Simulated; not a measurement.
# Sn2GeSe2: a closer look at a trial structure, part 2 of 4

This session takes a relaxed cell of Sn2GeSe2 and sets out to see whether it has a gap, which orbitals make up the states near it and how charge is shared, tighten the relaxation, test it by its phonons and see how the gap depends on the functional.

DFT PBE, scalar-relativistic, plane waves, PAW. Earlier steps stand in the parts before.

## Step 4: A stricter relaxation, on the response runs' mesh and smearing

input.yaml

```yaml
crystal:
  lattice:
    - [3.9084070609, 0.0, 0.0]
    - [-1.9542035304, 3.3847798031, 0.0]
    - [0.0, 0.0, 9.677216186]
  atoms:
    - { symbol: Sn, position: [0.6666666667, 0.3333333333, 0.3739151822] }
    - { symbol: Sn, position: [0.3333333333, 0.6666666667, 0.6260848178] }
    - { symbol: Ge, position: [0.0, 0.0, 0.0] }
    - { symbol: Se, position: [0.6666666667, 0.3333333333, 0.8263663546] }
    - { symbol: Se, position: [0.3333333333, 0.6666666667, 0.1736336454] }
basis:
  ecutwfc: 420
kpoints:
  mp_grid: { grid: [12, 12, 4] }
hamiltonian:
  xc: pbe
scf:
  occupations: { method: fermi_dirac, width: 0.15 }
output:
  forces: true
  stress: true
  eigenvalues: true
relax:
  adjacent_minimum: "off"
  f_tol: 0.001
  max_steps: 60
  cell: { stress_tol: 0.01 }
```

Command:

```sh
$ dft run input.yaml --threads 1 --pin off --max-ram 2560MiB --backend cpu --events-out ev --progress --plain --runs-dir out
```

The log of the run:

```text
Warning: RAYON_NUM_THREADS=1 ignored (pool sized by the plan → 1); use --threads N
band count auto-derived: 46 (N_el = 74.0; filled up to band 37; 45 by the electrons, moments and atoms)
Engine: dft, x86_64-unknown-linux-gnu
Pseudopotentials: kind: paw
Pseudopotential: Sn, paw, valence charge 14, recommended cutoff 420 eV (normal), Sn.paw
Pseudopotential: Ge, paw, valence charge 14, recommended cutoff 420 eV (normal), Ge.paw
Pseudopotential: Se, paw, valence charge 16, recommended cutoff 420 eV (normal), Se.paw
Functional definition: PBE
  parameter kappa = 0.804
  parameter beta = 0.06672455060314922
  exchange = pbe_x(kappa = kappa, mu = beta*pi^2/3)
  correlation = pbe_c(beta = beta)
Crystal: 5 atoms, lattice volume = 128.021 Å³
Basis set: ecut = 420 eV, 2529 PW (Γ), exchange–correlation on 54×54×144 points (8 copies of the dense FFT grid, shifted against one another)
Bands: 46, of which v1, the nominal top of the filled ones, is band 37 counted from 1 (36 counted from 0)
Symmetry: 12 space group operations
Space group: P-3m1 (ITA 164), of the structure as read, at distance tolerance 5.0e-5 Å
k-points: 69 of 576
Non-local potential: Sn, projectors of the file, l = 0: 2, l = 1: 2, l = 2: 2, l = 3: 2
Non-local potential: Ge, projectors of the file, l = 0: 2, l = 1: 2, l = 2: 3, l = 3: 1
Non-local potential: Se, projectors of the file, l = 0: 2, l = 1: 2, l = 2: 3, l = 3: 1
PAW form: soft (Blöchl's): semilocal exchange-correlation on the pseudo side does not see the compensation charge
PAW one-centre angular grid: Sn, 590 points (default); XC on 64 Gauss nodes
PAW one-centre angular grid: Ge, 590 points (default); XC on 64 Gauss nodes
PAW one-centre angular grid: Se, 590 points (default); XC on 64 Gauss nodes
Initial density: superposition of atomic densities (neutral atoms: chi_scale 0, normalization atom), corrected by the library's trained network
Initial wavefunctions: pseudopotential atomic-orbital guess
Functional: x = pbe(κ = 0.804, μ = 0.2195149727645171), c = pbe(β = 0.06672455060314922)
SCF iter   1: F=—  HF=-27282.290172 eV  |F-HF|=—  |Δ(HF+E_count)|=         —  Δρ=1.20e-3  dr2=1.57e-3  ethr=1.77e-3  ⟨swp⟩=7.9  Hψ=12601  notcnv=0  defer=1
preconditioner: auto → Kerker (q_TF=auto, 2.490 Å⁻¹)  [metal: Δε(μ)=0.024 eV  Ē_g=16.226 eV  σ=0.150 eV  W_gap=0.04  n_scr=36 (ndim 8)  ℏωp=21.8 eV  f_vac=0.001  D(μ)=1.89/eV (n_scr^D=4)]
SCF iter   2: F=—  HF=-27282.289019 eV  |F-HF|=—  |Δ(HF+E_count)|=   1.15e-3  Δρ=7.41e-4  dr2=7.54e-4  ethr=2.12e-6  ⟨swp⟩=2.0  Hψ=6274  notcnv=0  defer=1
SCF iter   3: F=—  HF=-27282.289383 eV  |F-HF|=—  |Δ(HF+E_count)|=   3.64e-4  Δρ=3.40e-4  dr2=1.67e-4  ethr=1.02e-6  ⟨swp⟩=2.0  Hψ=5732  notcnv=0  defer=1
SCF iter   4: F=—  HF=-27282.289353 eV  |F-HF|=—  |Δ(HF+E_count)|=   3.04e-5  Δρ=1.48e-4  dr2=3.03e-5  ethr=2.26e-7  ⟨swp⟩=2.0  Hψ=5315  notcnv=0  defer=1
SCF iter   5: F=—  HF=-27282.289316 eV  |F-HF|=—  |Δ(HF+E_count)|=   3.67e-5  Δρ=6.11e-5  dr2=5.01e-6  ethr=4.10e-8  ⟨swp⟩=2.0  Hψ=4708  notcnv=0  defer=1
SCF iter   6: F=—  HF=-27282.289317 eV  |F-HF|=—  |Δ(HF+E_count)|=   3.72e-7  Δρ=2.19e-5  dr2=6.96e-7  ethr=6.77e-9  ⟨swp⟩=2.0  Hψ=5732  notcnv=0  defer=1
SCF iter   7: F=—  HF=-27282.289317 eV  |F-HF|=—  |Δ(HF+E_count)|=   1.52e-7  Δρ=7.22e-6  dr2=1.15e-7  ethr=9.40e-10  ⟨swp⟩=2.0  Hψ=5045  notcnv=0  defer=1
SCF iter   8: F=-27282.289317 eV  HF=-27282.289317 eV  |F-HF|=7.20e-9  |Δ(HF+E_count)|=   3.21e-8  Δρ=4.95e-6  dr2=3.45e-8  ethr=1.35e-10  ⟨swp⟩=4.2  Hψ=11298  notcnv=0
SCF 1 converged in 8 iterations: F = -27282.289317 eV  dr2 = 3.45e-8
relax step   1: F+E_penalty+E_count = -27282.28931685 eV  Δ(F+E_penalty+E_count) = +0.000e0 eV  max|allowed force component| = 1.592e-2 eV/Å  Δτ_max = 0.0000 Å  P = +0.092 GPa  Ω = 128.021 Å³  (8 SCF iters, dr2 threshold 1.00e-7 eV, accepted)
Crystal: 5 atoms, lattice volume = 128.378 Å³
Initial density: handed on by an earlier stage of this run
Initial wavefunctions: those handed on with the density
iter 1 solved again at ethr=6.42e-7 eV; its pass at ethr=3.10e-3 eV (dr2=4.75e-4 eV) is discarded
SCF iter   1: F=—  HF=-27282.289573 eV  |F-HF|=—  |Δ(HF+E_count)|=         —  Δρ=3.28e-4  dr2=4.60e-4  ethr=6.42e-7  ⟨swp⟩=2.0  Hψ=13958  notcnv=0
preconditioner: auto → Kerker (q_TF=auto, 2.489 Å⁻¹)  [metal: Δε(μ)=0.029 eV  Ē_g=8.964 eV  σ=0.150 eV  W_gap=0.05  n_scr=36 (ndim 8)  ℏωp=16.1 eV  f_vac=0.000  D(μ)=1.90/eV (n_scr^D=4)]
SCF iter   2: F=—  HF=-27282.289519 eV  |F-HF|=—  |Δ(HF+E_count)|=   5.41e-5  Δρ=1.67e-4  dr2=1.86e-4  ethr=6.21e-7  ⟨swp⟩=1.0  Hψ=3174  notcnv=0
SCF iter   3: F=—  HF=-27282.289493 eV  |F-HF|=—  |Δ(HF+E_count)|=   2.54e-5  Δρ=4.34e-5  dr2=2.18e-5  ethr=2.52e-7  ⟨swp⟩=2.2  Hψ=4622  notcnv=0
SCF iter   4: F=—  HF=-27282.289465 eV  |F-HF|=—  |Δ(HF+E_count)|=   2.81e-5  Δρ=2.79e-5  dr2=3.86e-6  ethr=2.94e-8  ⟨swp⟩=2.2  Hψ=5315  notcnv=0
SCF iter   5: F=—  HF=-27282.289465 eV  |F-HF|=—  |Δ(HF+E_count)|=   7.19e-7  Δρ=9.64e-6  dr2=3.51e-7  ethr=5.22e-9  ⟨swp⟩=2.0  Hψ=5680  notcnv=0
SCF iter   6: F=—  HF=-27282.289465 eV  |F-HF|=—  |Δ(HF+E_count)|=   1.64e-8  Δρ=5.10e-6  dr2=5.61e-8  ethr=4.74e-10  ⟨swp⟩=2.8  Hψ=5788  notcnv=0
SCF iter   7: F=-27282.289465 eV  HF=-27282.289465 eV  |F-HF|=4.17e-9  |Δ(HF+E_count)|=   1.20e-8  Δρ=1.81e-6  dr2=4.94e-9  ethr=5.11e-11  ⟨swp⟩=4.1  Hψ=10041  notcnv=0
SCF 2 converged in 7 iterations: F = -27282.289465 eV  dr2 = 4.94e-9
relax step   2: F+E_penalty+E_count = -27282.28946466 eV  Δ(F+E_penalty+E_count) = -1.478e-4 eV  max|allowed force component| = 3.292e-3 eV/Å  Δτ_max = 0.0055 Å  P = -0.015 GPa  Ω = 128.378 Å³  energy of the carried Pulay correction = -5.035e-5 eV  (7 SCF iters, dr2 threshold 3.78e-8 eV, accepted)
Crystal: 5 atoms, lattice volume = 128.347 Å³
iter 1 solved again at ethr=2.20e-9 eV; its pass at ethr=3.10e-3 eV (dr2=1.63e-6 eV) is discarded
SCF iter   1: F=—  HF=-27282.289535 eV  |F-HF|=—  |Δ(HF+E_count)|=         —  Δρ=2.81e-5  dr2=1.72e-6  ethr=2.20e-9  ⟨swp⟩=3.0  Hψ=16396  notcnv=0
preconditioner: auto → Kerker (q_TF=auto, 2.489 Å⁻¹)  [metal: Δε(μ)=0.029 eV  Ē_g=8.962 eV  σ=0.150 eV  W_gap=0.05  n_scr=36 (ndim 8)  ℏωp=16.1 eV  f_vac=0.000  D(μ)=1.90/eV (n_scr^D=4)]
SCF iter   2: F=—  HF=-27282.289509 eV  |F-HF|=—  |Δ(HF+E_count)|=   2.63e-5  Δρ=1.69e-5  dr2=8.11e-7  ethr=2.20e-9  ⟨swp⟩=1.0  Hψ=3174  notcnv=0
SCF iter   3: F=—  HF=-27282.289509 eV  |F-HF|=—  |Δ(HF+E_count)|=   8.00e-8  Δρ=3.94e-6  dr2=7.35e-8  ethr=1.10e-9  ⟨swp⟩=2.2  Hψ=4049  notcnv=0
SCF iter   4: F=—  HF=-27282.289509 eV  |F-HF|=—  |Δ(HF+E_count)|=   9.71e-9  Δρ=2.23e-6  dr2=1.80e-8  ethr=9.93e-11  ⟨swp⟩=2.0  Hψ=5597  notcnv=0
SCF iter   5: F=-27282.289509 eV  HF=-27282.289509 eV  |F-HF|=2.04e-10  |Δ(HF+E_count)|=   4.11e-9  Δρ=8.90e-7  dr2=1.93e-9  ethr=4.66e-12  ⟨swp⟩=3.0  Hψ=13621  notcnv=0
SCF 3 converged in 5 iterations: F = -27282.289509 eV  dr2 = 1.93e-9
relax step   3: F+E_penalty+E_count = -27282.28950909 eV  Δ(F+E_penalty+E_count) = -4.442e-5 eV  max|allowed force component| = 2.957e-3 eV/Å  Δτ_max = 0.0004 Å  P = -0.011 GPa  Ω = 128.347 Å³  energy of the carried Pulay correction = -4.592e-5 eV  (5 SCF iters, dr2 threshold 3.45e-9 eV, accepted)
Crystal: 5 atoms, lattice volume = 128.303 Å³
iter 1 solved again at ethr=5.27e-9 eV; its pass at ethr=3.10e-3 eV (dr2=3.90e-6 eV) is discarded
SCF iter   1: F=—  HF=-27282.289560 eV  |F-HF|=—  |Δ(HF+E_count)|=         —  Δρ=4.71e-5  dr2=4.03e-6  ethr=5.27e-9  ⟨swp⟩=3.0  Hψ=14723  notcnv=0
preconditioner: auto → Kerker (q_TF=auto, 2.489 Å⁻¹)  [metal: Δε(μ)=0.025 eV  Ē_g=8.963 eV  σ=0.150 eV  W_gap=0.04  n_scr=36 (ndim 8)  ℏωp=16.1 eV  f_vac=0.000  D(μ)=1.90/eV (n_scr^D=4)]
SCF iter   2: F=—  HF=-27282.289534 eV  |F-HF|=—  |Δ(HF+E_count)|=   2.61e-5  Δρ=2.64e-5  dr2=1.56e-6  ethr=5.27e-9  ⟨swp⟩=1.0  Hψ=3174  notcnv=0
SCF iter   3: F=—  HF=-27282.289534 eV  |F-HF|=—  |Δ(HF+E_count)|=   1.83e-7  Δρ=6.59e-6  dr2=1.83e-7  ethr=2.11e-9  ⟨swp⟩=2.8  Hψ=5168  notcnv=0
SCF iter   4: F=—  HF=-27282.289534 eV  |F-HF|=—  |Δ(HF+E_count)|=   1.92e-8  Δρ=2.93e-6  dr2=2.05e-8  ethr=2.47e-10  ⟨swp⟩=2.0  Hψ=5674  notcnv=0
SCF iter   5: F=—  HF=-27282.289534 eV  |F-HF|=—  |Δ(HF+E_count)|=   4.43e-9  Δρ=1.32e-6  dr2=4.35e-9  ethr=2.78e-11  ⟨swp⟩=2.0  Hψ=5723  notcnv=0
SCF iter   6: F=-27282.289534 eV  HF=-27282.289534 eV  |F-HF|=4.00e-11  |Δ(HF+E_count)|=  1.82e-11  Δρ=6.33e-7  dr2=8.23e-10  ethr=1.59e-12  ⟨swp⟩=4.4  Hψ=11226  notcnv=0
SCF 4 converged in 6 iterations: F = -27282.289534 eV  dr2 = 8.23e-10
relax step   4: F+E_penalty+E_count = -27282.28953366 eV  Δ(F+E_penalty+E_count) = -2.457e-5 eV  max|allowed force component| = 1.756e-4 eV/Å  Δτ_max = 0.0013 Å  P = +0.002 GPa  Ω = 128.303 Å³  energy of the carried Pulay correction = -3.972e-5 eV  (6 SCF iters, dr2 threshold 1.18e-9 eV, accepted)
Initial wavefunctions: pseudopotential atomic-orbital guess (no wavefunctions were taken with the density)
iter 1 solved again at ethr=8.74e-8 eV; its pass at ethr=3.10e-3 eV (dr2=6.47e-5 eV) is discarded
SCF iter   1: F=—  HF=-27282.289576 eV  |F-HF|=—  |Δ(HF+E_count)|=         —  Δρ=3.78e-5  dr2=3.95e-8  ethr=8.74e-8  ⟨swp⟩=3.0  Hψ=20993  notcnv=0
SCF iter   2: F=—  HF=-27282.289568 eV  |F-HF|=—  |Δ(HF+E_count)|=   7.76e-6  Δρ=1.92e-5  dr2=1.05e-8  ethr=5.34e-11  ⟨swp⟩=2.3  Hψ=4964  notcnv=0
SCF iter   3: F=—  HF=-27282.289574 eV  |F-HF|=—  |Δ(HF+E_count)|=   5.53e-6  Δρ=5.79e-7  dr2=1.82e-10  ethr=1.42e-11  ⟨swp⟩=1.2  Hψ=3741  notcnv=0
SCF iter   4: F=—  HF=-27282.289574 eV  |F-HF|=—  |Δ(HF+E_count)|=   3.38e-9  Δρ=1.73e-7  dr2=7.24e-11  ethr=1.00e-12  ⟨swp⟩=2.0  Hψ=5101  notcnv=0
SCF iter   5: F=—  HF=-27282.289574 eV  |F-HF|=—  |Δ(HF+E_count)|=  7.28e-12  Δρ=1.02e-7  dr2=2.94e-11  ethr=1.00e-12  ⟨swp⟩=1.0  Hψ=3174  notcnv=0
SCF iter   6: F=—  HF=-27282.289574 eV  |F-HF|=—  |Δ(HF+E_count)|=  2.91e-11  Δρ=2.56e-8  dr2=3.34e-12  ethr=1.00e-12  ⟨swp⟩=1.0  Hψ=3174  notcnv=0
SCF iter   7: F=-27282.289574 eV  HF=-27282.289574 eV  |F-HF|=7.28e-12  |Δ(HF+E_count)|=  7.28e-12  Δρ=1.80e-8  dr2=5.85e-13  ethr=1.00e-12  ⟨swp⟩=5.0  Hψ=11913  notcnv=0
SCF 5 converged in 7 iterations: F = -27282.289574 eV  dr2 = 5.85e-13
relax step   5: F+E_penalty+E_count = -27282.28957382 eV  Δ(F+E_penalty+E_count) = -4.016e-5 eV  max|allowed force component| = 1.683e-4 eV/Å  Δτ_max = 0.0000 Å  P = +0.002 GPa  Ω = 128.303 Å³  stress off target by 2.87e-3 GPa  SCF on the basis re-selected at this cell (its energy is not comparable with the rows above)  (7 SCF iters)
basis re-selected at this cell: Δ(F+E_penalty+E_count) = -4.016e-5 eV, ΔP = -0.000 GPa vs the last step (what re-selecting the basis moved, of the pressure what is left beyond the Pulay correction that the steps carried, after the strain that the cell walked since its last selection, with what the two solves' SCF thresholds leave and, on support functions, any second-order correction that the steps lacked; it is no measure of the basis error at this ecutwfc). This SCF's stress stands 2.87e-3 GPa from its target on what of the cell is left free (relax.cell.stress_tol is 1.00e-2 GPa) and its largest allowed force component is 1.68e-4 eV/Å (relax.f_tol is 1.00e-3 eV/Å): within both
SCF converged after 7 iterations
Free energy (F): -27282.289574 eV
Harris-Foulkes:  -27282.289574 eV  (|F-HF|=7.28e-12)
Internal energy: -27282.145982 eV  (E = F + TS)
E sigma→0 (E₀):  -27282.217778 eV
Entropy (-TS):   -0.143592 eV (-28.718 meV/atom)
Fermi energy:    9.528284 eV
--- Per-component energies (eV) ---
  E_band       = -1080.057397
  E_kinetic    = 715.188293
  E_local      = -9297.408883  (includes V_loc(G=0)·N_el)
  E_nonlocal   = -842.436134
  E_hartree    = 4683.046407
  E_xc         = -1048.852810
  E_vxc        = -451.948242  (∫ρ·V_xc dr)
  E_paw        = -14105.782230  (= ΣΔE_a)
  E_vpaw       = -569.544438  (= ΣTr[D̂ρ^β])
  E_aug_tail   = -0.000831  (compensation charges beyond the density's cutoff)
  E_ewald      = -7385.899795
  E_smearing   = -0.143592  (= −TS)
  E_closure    = -0.000000  (closes the sum)
  Σ components = -27282.289574   (vs F -27282.289574, Δ=0.00e0)
--- Forces (eV/Å), atoms counted from 1 ---
  atom   1  Sn     0.00000000    -0.00000000    -0.00016834
  atom   2  Sn    -0.00000000     0.00000000     0.00016834
  atom   3  Ge     0.00000000    -0.00000000     0.00000000
  atom   4  Se     0.00000000    -0.00000000     0.00010001
  atom   5  Se    -0.00000000     0.00000000    -0.00010001
  max |Σ_I F_I| component: 4.63e-18 eV/Å
--- Stress (GPa, compression-positive) ---
        0.001396      -0.000000       0.000000
       -0.000000       0.001396      -0.000000
        0.000000      -0.000000       0.002875
  P = ⅓ Tr σ = 0.0019 GPa (0.019 kbar)
--- Band table (eV; the first three rows and the last of 69) ---
  k-point 0: bands = ["-38.5840", "-38.5839", "-38.5771", "-38.5771", "-38.5770", "-38.5770", "-38.5540", "-38.5540", "-38.5540", "-38.5540", "-15.4960", "-15.4955", "-15.4955", "-15.4883", "-15.4883", "-12.2514", "-12.2514", "-12.2289", "-12.2289", "-12.2278", "-12.1944", "-12.1923", "-12.1923", "-12.1503", "-12.1503", "-4.9845", "-4.2704", "-0.1843", "2.3162", "2.8260", "7.6234", "7.6234", "7.7492", "7.7596", "7.7596", "8.2876", "11.1606", "11.5284", "11.5284", "11.5659", "12.2670", "12.2670", "13.8911", "13.8911", "14.8496", "15.4308"]
  k-point 1: bands = ["-38.5840", "-38.5839", "-38.5771", "-38.5771", "-38.5770", "-38.5770", "-38.5540", "-38.5540", "-38.5540", "-38.5540", "-15.4960", "-15.4955", "-15.4955", "-15.4883", "-15.4883", "-12.2514", "-12.2514", "-12.2289", "-12.2289", "-12.2278", "-12.1943", "-12.1923", "-12.1923", "-12.1503", "-12.1503", "-4.9732", "-4.2930", "0.0178", "1.5068", "3.6770", "6.9828", "7.6128", "7.6128", "7.7739", "7.7739", "8.9859", "10.5383", "11.3734", "11.3734", "12.2613", "12.5905", "12.5905", "13.6881", "13.6881", "14.2284", "15.4236"]
  k-point 2: bands = ["-38.5840", "-38.5839", "-38.5770", "-38.5770", "-38.5770", "-38.5770", "-38.5540", "-38.5540", "-38.5540", "-38.5540", "-15.4960", "-15.4955", "-15.4955", "-15.4883", "-15.4883", "-12.2514", "-12.2514", "-12.2289", "-12.2289", "-12.2278", "-12.1943", "-12.1923", "-12.1923", "-12.1503", "-12.1503", "-4.9612", "-4.3161", "0.4354", "0.8197", "4.2873", "6.3995", "7.6038", "7.6038", "7.7866", "7.7866", "9.7561", "9.8132", "11.2667", "11.2667", "12.9485", "13.0716", "13.0716", "13.2829", "13.2829", "13.5696", "15.2764"]
  k-point 68: bands = ["-38.5837", "-38.5837", "-38.5772", "-38.5771", "-38.5771", "-38.5770", "-38.5537", "-38.5537", "-38.5537", "-38.5537", "-15.4988", "-15.4988", "-15.4920", "-15.4855", "-15.4855", "-12.2620", "-12.2328", "-12.2328", "-12.2100", "-12.2100", "-12.2080", "-12.1842", "-12.1630", "-12.1630", "-12.1536", "-3.5077", "-3.5077", "0.9799", "2.4848", "2.4848", "4.5795", "5.2663", "5.2663", "5.7818", "5.7818", "7.1529", "7.7612", "10.6190", "10.6190", "11.5867", "11.5867", "11.7120", "13.2521", "15.5237", "15.5237", "16.6325"]
--- Relaxed structure (4 steps of the walk, 4 accepted, 1 SCFs on fresh bases) ---
  F+E_penalty+E_count = -27282.28957382 eV   max|allowed force component| = 1.683e-4 eV/Å   (the final SCF, on the basis selected at the relaxed cell)
  cell:  # Å, volume = 128.3028 Å³
    - [3.9071859686667554, -2.885852627241962e-11, -3.6395045664523246e-19]
    - [-1.9535929843083855, 3.383722306189949, 1.8197522832494398e-19]
    - [-9.011413588846179e-19, 1.3311294697781584e-29, 9.704589889835784]
  atoms:
    - { symbol: Sn, position: [0.6666666666666665, 0.3333333333333332, 0.37318553321325637] }
    - { symbol: Sn, position: [0.33333333333333326, 0.6666666666666665, 0.6268144667867434] }
    - { symbol: Ge, position: [-1.2823539032010322e-35, -1.3276599360553968e-35, 8.962926127900426e-21] }
    - { symbol: Se, position: [0.6666666666666665, 0.3333333333333332, 0.8267497752738219] }
    - { symbol: Se, position: [0.33333333333333326, 0.6666666666666665, 0.1732502247261779] }
```

Wall time 35 s (1 thread of AMD EPYC 9R45 (Zen 5), shared host); peak memory 0.67 GiB.

The steps of the relaxation:

| step | energy from step 1 (eV/cell) | largest force component (eV/Å) | pressure (GPa) | volume (Å³) |
| --- | --- | --- | --- | --- |
| 1 | 0.0000 | 0.0159 | 0.09 | 128.02 |
| 2 | -0.0001 | 0.0033 | -0.02 | 128.38 |
| 3 | -0.0002 | 0.0030 | -0.01 | 128.35 |
| 4 | -0.0002 | 0.0002 | 0.00 | 128.30 |
| 5 | -0.0003 | 0.0002 | 0.00 | 128.30 |

Step 1 is the start. Step 5 repeats the geometry before it on a plane-wave basis chosen anew for that cell, so its energy need not be comparable with the rows above.

|  | before | after | change |
| --- | --- | --- | --- |
| a (Å) | 3.908 | 3.907 | 0.0 % |
| b (Å) | 3.908 | 3.907 | 0.0 % |
| c (Å) | 9.677 | 9.705 | +0.3 % |
| volume (Å³/atom) | 25.60 | 25.66 | +0.2 % |
| shortest distance (Å) | 2.813 | 2.813 | 0.0 % |
| space group (0.01 Å) | P-3m1 | P-3m1 | same |

The run keeps the 12 symmetry operations of the start, so it could not have lowered the symmetry.

(Part 2 of 4 ends here.)
